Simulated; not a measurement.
# interstitial O in SiO2: molecular dynamics, part 2 of 3

The plan is to see whether the interstitial stays in its void or moves on. The start is relaxed first. Runs: 300 steps of 1 fs under a Nosé-Hoover thermostat at 600 K; 300 steps of 1.5 fs under a Langevin thermostat at 840 K. The host cell (P4_12_12) has 24 atoms; the extra atom is the last.

DFT PBE+D3(BJ), plane waves, PAW, scalar-relativistic, collinear spin.

## 6. Frames and traces

One step in 12; energies are changes from step 0; msd is the mean square displacement from the start, the centre of mass held:

| time (fs) | T (K) | potential energy change (meV/atom) | conserved energy change (meV/atom) | msd O (Å²) | msd Si (Å²) |
| --- | --- | --- | --- | --- | --- |
| 0.0 | 600 | 0.0 | 0.00 | 0.000 | 0.000 |
| 12.0 | 285 | 39.4 | 0.15 | 0.009 | 0.003 |
| 24.0 | 227 | 47.1 | 0.16 | 0.022 | 0.006 |
| 36.0 | 310 | 37.9 | 0.15 | 0.028 | 0.009 |
| 48.0 | 425 | 25.9 | 0.10 | 0.041 | 0.006 |
| 60.0 | 381 | 33.9 | 0.12 | 0.064 | 0.006 |
| 72.0 | 316 | 44.9 | 0.16 | 0.088 | 0.011 |
| 84.0 | 393 | 38.4 | 0.10 | 0.112 | 0.015 |
| 96.0 | 309 | 51.5 | 0.17 | 0.132 | 0.020 |
| 108.0 | 418 | 41.0 | 0.15 | 0.147 | 0.022 |
| 120.0 | 374 | 49.1 | 0.16 | 0.162 | 0.027 |
| 132.0 | 469 | 39.5 | 0.09 | 0.177 | 0.032 |
| 144.0 | 426 | 47.1 | 0.13 | 0.196 | 0.041 |
| 156.0 | 366 | 56.8 | 0.19 | 0.221 | 0.047 |
| 168.0 | 356 | 60.0 | 0.18 | 0.248 | 0.049 |
| 180.0 | 473 | 47.7 | 0.13 | 0.269 | 0.050 |
| 192.0 | 473 | 50.6 | 0.16 | 0.286 | 0.054 |
| 204.0 | 331 | 70.8 | 0.20 | 0.309 | 0.058 |
| 216.0 | 425 | 61.5 | 0.17 | 0.324 | 0.055 |
| 228.0 | 466 | 59.7 | 0.21 | 0.323 | 0.052 |
| 240.0 | 488 | 60.6 | 0.23 | 0.305 | 0.054 |
| 252.0 | 429 | 71.2 | 0.25 | 0.271 | 0.059 |
| 264.0 | 563 | 57.8 | 0.16 | 0.241 | 0.052 |
| 276.0 | 555 | 62.2 | 0.15 | 0.217 | 0.043 |
| 288.0 | 517 | 70.1 | 0.22 | 0.190 | 0.036 |
| 300.0 | 601 | 63.2 | 0.24 | 0.169 | 0.026 |

time (fs), T (K) and a bar:
```
      0.0        600 ##############################
     13.0        287 ####
     26.0        236 
     39.0        346 #########
     52.0        366 ###########
     65.0        384 ############
     78.0        351 #########
     91.0        298 #####
    104.0        421 ###############
    117.0        418 ###############
    130.0        464 ###################
    143.0        412 ##############
    157.0        366 ###########
    170.0        339 #########
    183.0        486 #####################
    196.0        440 #################
    209.0        346 #########
    222.0        465 ###################
    235.0        520 #######################
    248.0        516 #######################
    261.0        542 #########################
    274.0        536 #########################
    287.0        498 ######################
    300.0        601 ##############################
```

Pair distribution over the second half of the run:

| r (Å) | g O–O | g Si–O | g Si–Si |
| --- | --- | --- | --- |
| 0.68 | 0.00 | 0.00 | 0.00 |
| 0.84 | 0.00 | 0.00 | 0.00 |
| 1.00 | 0.00 | 0.00 | 0.00 |
| 1.16 | 0.00 | 0.00 | 0.00 |
| 1.32 | 0.00 | 0.00 | 0.00 |
| 1.48 | 0.00 | 1.96 | 0.00 |
| 1.64 | 0.00 | 12.03 | 0.00 |
| 1.80 | 0.00 | 0.47 | 0.00 |
| 1.96 | 0.00 | 0.00 | 0.00 |
| 2.12 | 0.13 | 0.00 | 0.00 |
| 2.28 | 0.22 | 0.00 | 0.00 |
| 2.44 | 0.99 | 0.04 | 0.00 |
| 2.60 | 4.81 | 0.11 | 0.00 |
| 2.76 | 3.02 | 0.21 | 0.11 |
| 2.92 | 0.64 | 0.20 | 4.14 |
| 3.08 | 0.55 | 0.21 | 5.70 |
| 3.24 | 0.65 | 0.65 | 0.23 |

First peaks of g(r) (not always the tallest), and, where a minimum follows, the mean number of second-named atoms round a first-named one up to the next minimum:

| pair | peak (Å) | height | minimum (Å) | neighbours |
| --- | --- | --- | --- | --- |
| O–O | 2.68 | 5.0 | 3.08 | 7.1 |
| Si–O | 1.64 | 12.0 | 1.96 | 4.0 |
| Si–Si | 3.00 | 7.2 | - | - |

Maxima of the velocity power spectrum (cm⁻¹, relative height; resolution about 220 cm⁻¹): 330 (100), 780 (38), 1060 (30).

## 7. Snapshots as a file

Extended XYZ, with forces in eV/Å:

```xyz
25
Lattice="-4.903 -4.903 0.000 4.903 -4.903 0.000 0.000 0.000 6.778" Properties=species:S:1:pos:R:3:forces:R:3 pbc="T T T" time_fs=75.0 T=323 dE=1.1172
Si    1.429   -3.382    0.072    0.345    0.101    0.039
Si    0.882   -0.850    1.633   -0.604   -1.371    0.375
Si   -1.492   -6.405    3.297    0.326    0.090    0.981
Si    3.835   -3.856    5.093    3.110   -2.342   -0.248
O     0.734   -4.196    1.315    1.415   -1.580   -0.316
O    -2.951   -5.886    2.866   -0.411    0.186    0.381
O    -0.724   -5.553    4.532   -1.298   -0.528   -1.264
O     2.975   -3.733    6.416   -1.309   -0.135    1.439
O    -1.670   -7.942    3.869   -0.016    1.061   -0.770
O    -0.596   -6.367    1.965    1.845    0.154   -0.498
O     1.475   -1.806    0.411    0.071    0.589    0.720
O     0.512   -3.607    5.561    1.188    0.341   -0.441
Si   -3.337   -3.435   -0.053   -1.352    0.715    0.455
Si    0.973   -5.843    1.642   -2.472    0.847    0.472
Si   -1.606   -1.583    3.455    1.397    1.883    0.726
Si   -0.933   -4.064    5.150   -0.891   -0.686   -0.407
O    -4.029   -4.227    1.195    0.129    0.921   -0.051
O     1.859   -5.934    2.973    0.217   -0.313    0.768
O     3.995   -5.462    4.571   -1.017    0.581    0.135
O    -1.911   -4.160    6.445   -0.566    0.503    0.046
O    -1.622   -3.053    4.082   -0.253   -0.312   -0.399
O    -0.583   -1.389    2.211    0.945   -0.101   -0.137
O     1.625   -6.747    0.498    0.328   -0.909   -1.212
O     0.543   -8.391    5.455   -0.872    0.176   -0.237
O    -0.692   -1.383    0.024   -0.256    0.128   -0.556
25
Lattice="-4.903 -4.903 0.000 4.903 -4.903 0.000 0.000 0.000 6.778" Properties=species:S:1:pos:R:3:forces:R:3 pbc="T T T" time_fs=150.0 T=428 dE=1.1982
Si    1.421   -3.495    0.026   -0.769   -0.062    0.842
Si    1.023   -0.992    1.638   -0.377    0.862   -0.337
Si   -1.461   -6.452    3.440   -0.606   -0.323   -2.075
Si    3.852   -3.901    5.104    0.129    0.655    1.126
O     0.773   -4.391    1.263    0.426    0.459   -0.788
O    -2.852   -5.870    2.845    0.474    0.269    0.829
O    -0.964   -5.487    4.571    0.516    1.906    1.080
O     2.960   -3.877    6.490   -0.020   -1.192   -0.960
O    -1.820   -7.925    3.976    0.194   -0.697    0.241
O    -0.377   -6.615    2.203   -0.734   -0.055    0.691
O     1.582   -1.957    0.510    0.370   -0.410   -0.734
O     0.426   -3.501    5.531   -0.408   -0.394   -0.948
Si   -3.558   -3.345    0.063    1.603    0.705   -2.974
Si    1.003   -5.920    1.772   -0.634    1.432    0.215
Si   -1.442   -1.397    3.377    1.121   -1.883   -0.879
Si   -1.101   -3.882    5.005    0.161   -1.280    2.307
O    -4.074   -4.380    1.100   -0.765   -0.472    1.385
O     1.992   -5.826    3.038   -0.363    0.666    0.414
O     4.212   -5.359    4.452   -0.280    0.140    0.596
O    -2.076   -3.915    6.374   -0.112    0.029   -1.786
O    -1.623   -3.007    3.747    0.441    0.503    0.936
O    -0.430   -1.476    2.095   -1.197   -0.124    0.978
O     1.673   -6.751    0.598    0.072   -0.609   -0.458
O     0.302   -8.018    5.550    0.945   -0.655    0.571
O    -0.742   -1.538   -0.195   -0.186    0.529   -0.271
25
Lattice="-4.903 -4.903 0.000 4.903 -4.903 0.000 0.000 0.000 6.778" Properties=species:S:1:pos:R:3:forces:R:3 pbc="T T T" time_fs=225.0 T=462 dE=1.4834
Si    1.414   -3.504   -0.065    0.363    0.577    1.932
Si    1.017   -0.903    1.576    0.124   -3.299    1.237
Si   -1.545   -6.418    3.467   -0.050   -0.639   -0.185
Si    3.875   -4.048    5.132   -1.872    1.827   -0.065
O     0.763   -4.336    1.198   -0.285    0.643   -0.616
O    -2.906   -5.747    2.913   -0.287    0.005   -0.764
O    -0.930   -5.402    4.562    0.321   -2.020   -0.202
O     2.750   -4.362    6.320    0.284    0.580   -0.881
O    -1.912   -7.893    4.133    1.411    0.175    0.092
O    -0.411   -6.474    2.273    0.281   -0.159    0.263
O     1.766   -2.007    0.561   -0.396    0.314   -0.572
O     0.355   -3.417    5.506    1.949    0.758    0.467
Si   -3.521   -3.336    0.093   -0.245   -0.817   -1.555
Si    0.993   -5.786    1.812    1.452   -1.593   -0.401
Si   -1.296   -1.478    3.357   -1.211   -0.638   -0.749
Si   -1.068   -3.962    5.139   -2.423    2.090   -1.537
O    -4.228   -4.308    1.175    0.417    0.134    0.321
O     2.167   -5.639    2.991   -0.376   -0.664   -0.553
O     4.444   -5.292    4.279   -0.452   -0.857   -0.301
O    -2.095   -3.969    6.372   -1.061   -0.106    0.631
O    -1.648   -2.984    3.888    0.528    0.117    1.228
O    -0.369   -1.719    2.051    0.811    1.040   -0.425
O     1.620   -6.758    0.533   -0.507    2.446    2.656
O     0.201   -8.156    5.742    1.042    0.331   -0.358
O    -0.834   -1.342   -0.501    0.181   -0.244    0.336
25
Lattice="-4.903 -4.903 0.000 4.903 -4.903 0.000 0.000 0.000 6.778" Properties=species:S:1:pos:R:3:forces:R:3 pbc="T T T" time_fs=300.0 T=601 dE=1.5798
Si    1.530   -3.385    0.009   -0.308    2.092   -0.638
Si    0.981   -0.985    1.739    2.591    0.293   -0.626
Si   -1.444   -6.254    3.431   -1.104   -0.861    0.890
Si    3.812   -3.955    4.974    1.870   -0.536   -0.753
O     0.847   -4.317    1.049   -0.789   -0.958    1.921
O    -2.966   -5.777    3.084    0.376    0.120   -0.195
O    -0.754   -5.385    4.602   -0.383    0.759    0.805
O     2.831   -4.094    6.197   -0.323    0.418    0.936
O    -1.481   -7.894    3.766   -0.562    0.863    0.217
O    -0.493   -6.211    2.185    1.061    0.159   -1.469
O     1.894   -1.917    0.672   -1.169   -0.242    0.170
O     0.449   -3.269    5.554   -0.530    0.228   -0.023
Si   -3.574   -3.532   -0.063    0.939    1.829    3.952
Si    0.985   -5.801    1.690   -1.100    0.574   -0.179
Si   -1.499   -1.516    3.340   -0.515   -1.424    2.177
Si   -1.064   -3.860    5.252    0.847   -1.355   -0.931
O    -4.256   -4.394    1.190    0.730    0.531   -0.574
O     2.033   -5.692    2.916    0.115   -0.496   -0.160
O     4.011   -5.505    4.521    0.250    0.441   -0.287
O    -2.108   -4.226    6.463   -0.033    1.266   -0.181
O    -1.728   -3.014    4.039   -0.335    1.140   -0.617
O    -0.341   -1.649    2.280   -1.026   -1.105   -1.082
O     1.420   -6.742    0.501    0.634   -3.838   -1.740
O     0.416   -8.470    5.471   -1.124    0.540   -1.693
O    -0.794   -1.508   -0.251   -0.111   -0.436    0.081
```

On run 1: Against a set 600 K the second half averages 465 K, going from 428 to 601 K over that half. The conserved energy strays from its start by at most 0.26 meV/atom, 0.5 % of the mean kinetic energy, which is good for a step of 1 fs. The atom that moves most swings out by 1.10 Å (the median distance to the nearest neighbour, bonds to H left out, is 1.62 Å), and none ends a neighbour distance from its start. The interstitial O25 strays up to 0.51 Å from where this run began and ends 0.32 Å from it (the host's drift taken out), so it has kept its site.

## 8. Run 2

300 steps of 1.5 fs under a Langevin thermostat at 840 K, starting from the last frame of an earlier run, with new velocities.

input.yaml

```yaml
crystal:
  lattice:
    - [-4.9028, -4.9028, 0.0]
    - [4.9028, -4.9028, 0.0]
    - [0.0, 0.0, 6.7782]
  atoms:
    - { symbol: Si, position: [0.18918779, 0.50131035, 0.00139466] }
    - { symbol: Si, position: [0.00036545, 0.20052982, 0.25652092] }
    - { symbol: Si, position: [0.78504343, 0.49046412, 0.50618005] }
    - { symbol: Si, position: [0.01458804, 0.79218782, 0.73385496] }
    - { symbol: O, position: [0.35388245, 0.52660574, 0.15477059] }
    - { symbol: O, position: [0.89168531, 0.28661501, 0.454976] }
    - { symbol: O, position: [0.62600672, 0.47230841, 0.67896376] }
    - { symbol: O, position: [0.12885759, 0.70622826, 0.91427016] }
    - { symbol: O, position: [0.95611001, 0.65401332, 0.55556499] }
    - { symbol: O, position: [0.68364371, 0.58311415, 0.32232887] }
    - { symbol: O, position: [0.00233278, 0.38866858, 0.09919635] }
    - { symbol: O, position: [0.28765163, 0.37915302, 0.81938538] }
    - { symbol: Si, position: [0.72464267, -0.00428507, -0.00930859] }
    - { symbol: Si, position: [0.49114072, 0.69195234, 0.24927195] }
    - { symbol: Si, position: [0.30740964, 0.00169169, 0.49281622] }
    - { symbol: Si, position: [0.50223794, 0.28512506, 0.77489425] }
    - { symbol: O, position: [0.88215923, 0.0141349, 0.17553898] }
    - { symbol: O, position: [0.37306796, 0.78781099, 0.43024584] }
    - { symbol: O, position: [0.15237203, 0.9703804, 0.66704349] }
    - { symbol: O, position: [0.64595834, 0.21591845, 0.95354013] }
    - { symbol: O, position: [0.48366349, 0.13113069, 0.59586021] }
    - { symbol: O, position: [0.2028817, 0.1333768, 0.33632443] }
    - { symbol: O, position: [0.54274465, 0.83243969, 0.07386507] }
    - { symbol: O, position: [0.82139125, 0.90619988, 0.80715548] }
    - { symbol: O, position: [0.23478182, 0.07278698, -0.03700284], spin: 1.0 }
magnetization:
  spin_polarized: true
basis:
  ecutwfc: 420.0
kpoints:
  mp_grid: { grid: [1, 1, 1] }
hamiltonian:
  xc: pbe
  dispersion: d3bj
  pseudopotentials: { kind: paw, paw: { folder: soft_1 } }
scf:
  occupations: { method: fermi_dirac, width: 0.02 }
  lower_state_search: "off"
md:
  timestep: 1.5
  n_steps: 300
  ensemble: nvt_langevin
  temperature: 840.0
  initial_velocities: maxwell_boltzmann
  seed: 95809
  friction: 0.005
```

Run with:

```console
$ dft run input.yaml --threads 1 --pin off --max-ram 3072MiB --backend cpu --events-out ev --progress --plain --runs-dir out
```

Log, shortened:

```text
Warning: md: disabling space-group detection — thermal motion breaks the input geometry's symmetry, so no spatial operation reduces the k-mesh or symmetrises the density; time reversal is kept, so that k and −k are solved as one point where they differ and the mesh holds both, and exact [...]
Warning: RAYON_NUM_THREADS=1 ignored (pool sized by the plan → 1); use --threads N
[...]
Pseudopotentials: kind: paw
Pseudopotential: Si, paw, valence charge 4, recommended cutoff 420 eV (normal), <dir>
Pseudopotential: O, paw, valence charge 6, recommended cutoff 420 eV (normal), <dir>
Functional definition: PBE
[...]
spin-set hold released at iteration 11 (settled: charge residual and site-moment steps within their bounds): the magnetisation degrees of freedom join the quasi-Newton model from the next iteration; the mixer history was flushed
[...]
md step     0: t =     0.00 fs  T =   806.4 K  F+E_penalty+E_count = -14755.62239850 eV  E_kin = 2.605882 eV  (18 SCF iters)
[...]
md step     1: t =     1.50 fs  T =   768.1 K  F+E_penalty+E_count = -14755.53572098 eV  E_kin = 2.482257 eV  (10 SCF iters)
[...]
spin=Collinear: Resta preconditioning applied to the charge; magnetization (m = ρ↑ − ρ↓) channel mixes plain (no charge-response kernel on spin).
```

## 9. More of the same log: dynamics from the last frame of the run before

Output, continued, shortened:

```text
md step     2: t =     3.00 fs  T =   729.7 K  F+E_penalty+E_count = -14755.42160656 eV  E_kin = 2.358133 eV  (10 SCF iters)
[...]
md step    22: t =    33.00 fs  T =   601.0 K  F+E_penalty+E_count = -14755.40846336 eV  E_kin = 1.941971 eV  (11 SCF iters)
[...]
md step    42: t =    63.00 fs  T =   585.3 K  F+E_penalty+E_count = -14755.13551909 eV  E_kin = 1.891529 eV  (10 SCF iters)
[...]
  atom   3  Si     1.65643934     0.18323115     1.42559243
  atom   4  Si     0.69808639    -2.28783533    -0.89057686
  atom   5  O     -1.06405031    -1.15770044     0.03099168
  atom   6  O     -2.06649559     0.65304121    -2.54215322
  atom   7  O     -1.05220990    -1.97315506    -1.75570036
  atom   8  O     -3.18487835     2.20055631     3.21454291
[...]
--- MD trajectory: 300 steps, t = 0.0 → 450.0 fs ---
  final state: T = 685.6 K   F+E_penalty+E_count = -14754.03825608 eV   E_kin = 2.215562 eV
```

Run time: 11 min. Hardware: 1 thread of AMD EPYC 9R45 (Zen 5), shared host; peak memory 0.55 GiB.

## 10. What the atoms did

One step in 22; energies are changes from step 0; msd is the mean square displacement from the start, the centre of mass held:

| time (fs) | T (K) | potential energy change (meV/atom) | msd O (Å²) | msd Si (Å²) |
| --- | --- | --- | --- | --- |
| 0.0 | 806 | 0.0 | 0.000 | 0.000 |
| 33.0 | 601 | 8.6 | 0.051 | 0.015 |
| 66.0 | 589 | 16.7 | 0.113 | 0.026 |
| 99.0 | 642 | 21.4 | 0.103 | 0.041 |
| 132.0 | 690 | 17.3 | 0.105 | 0.043 |
| 165.0 | 734 | 15.5 | 0.126 | 0.043 |
| 198.0 | 696 | 56.0 | 0.188 | 0.074 |
| 231.0 | 973 | 20.9 | 0.160 | 0.060 |
| 264.0 | 708 | 18.6 | 0.174 | 0.045 |
| 297.0 | 703 | 27.1 | 0.257 | 0.046 |
| 330.0 | 833 | 25.8 | 0.339 | 0.058 |
| 363.0 | 977 | 35.4 | 0.355 | 0.055 |
| 396.0 | 1046 | 40.5 | 0.367 | 0.058 |
| 429.0 | 984 | 36.7 | 0.412 | 0.078 |
| 450.0 | 686 | 63.4 | 0.497 | 0.082 |

time (fs), T (K) and a bar:
```
      0.0        806 ###################
     19.5        677 ##########
     39.0        653 #########
     58.5        623 #######
     78.0        603 ######
     97.5        556 ###
    117.0        511 
    136.5        745 ###############
    156.0        716 #############
    175.5        817 ###################
    195.0        695 ############
    214.5        786 #################
    235.5        864 ######################
    255.0        583 #####
    274.5        728 ##############
    294.0        796 ##################
    313.5        835 ####################
    333.0        741 ##############
    352.5        743 ###############
    372.0        896 ########################
    391.5        770 ################
    411.0        987 ##############################
    430.5        942 ###########################
    450.0        686 ###########
```

Pair distribution over the second half of the run:

| r (Å) | g O–O | g Si–O | g Si–Si |
| --- | --- | --- | --- |
| 0.68 | 0.00 | 0.00 | 0.00 |
| 0.84 | 0.00 | 0.00 | 0.00 |
| 1.00 | 0.00 | 0.00 | 0.00 |
| 1.16 | 0.00 | 0.00 | 0.00 |
| 1.32 | 0.00 | 0.00 | 0.00 |
| 1.48 | 0.00 | 2.15 | 0.00 |
| 1.64 | 0.00 | 11.00 | 0.00 |
| 1.80 | 0.00 | 1.20 | 0.00 |
| 1.96 | 0.02 | 0.00 | 0.00 |
| 2.12 | 0.12 | 0.00 | 0.00 |
| 2.28 | 0.21 | 0.00 | 0.00 |
| 2.44 | 1.31 | 0.07 | 0.00 |
| 2.60 | 4.13 | 0.09 | 0.00 |
| 2.76 | 2.84 | 0.10 | 0.05 |
| 2.92 | 0.73 | 0.19 | 3.36 |
| 3.08 | 0.46 | 0.25 | 5.47 |
| 3.24 | 0.65 | 0.54 | 1.09 |

First peaks of g(r) (not always the tallest), and, where a minimum follows, the mean number of second-named atoms round a first-named one up to the next minimum:

| pair | peak (Å) | height | minimum (Å) | neighbours |
| --- | --- | --- | --- | --- |
| O–O | 2.68 | 4.1 | 3.00 | 6.5 |
| Si–O | 1.64 | 11.0 | 1.96 | 4.0 |
| Si–Si | 3.00 | 5.8 | - | - |

Maxima of the velocity power spectrum (cm⁻¹, relative height; resolution about 150 cm⁻¹): 320 (100), 780 (32), 1040 (44).

(Continued in part 3 of 3.)
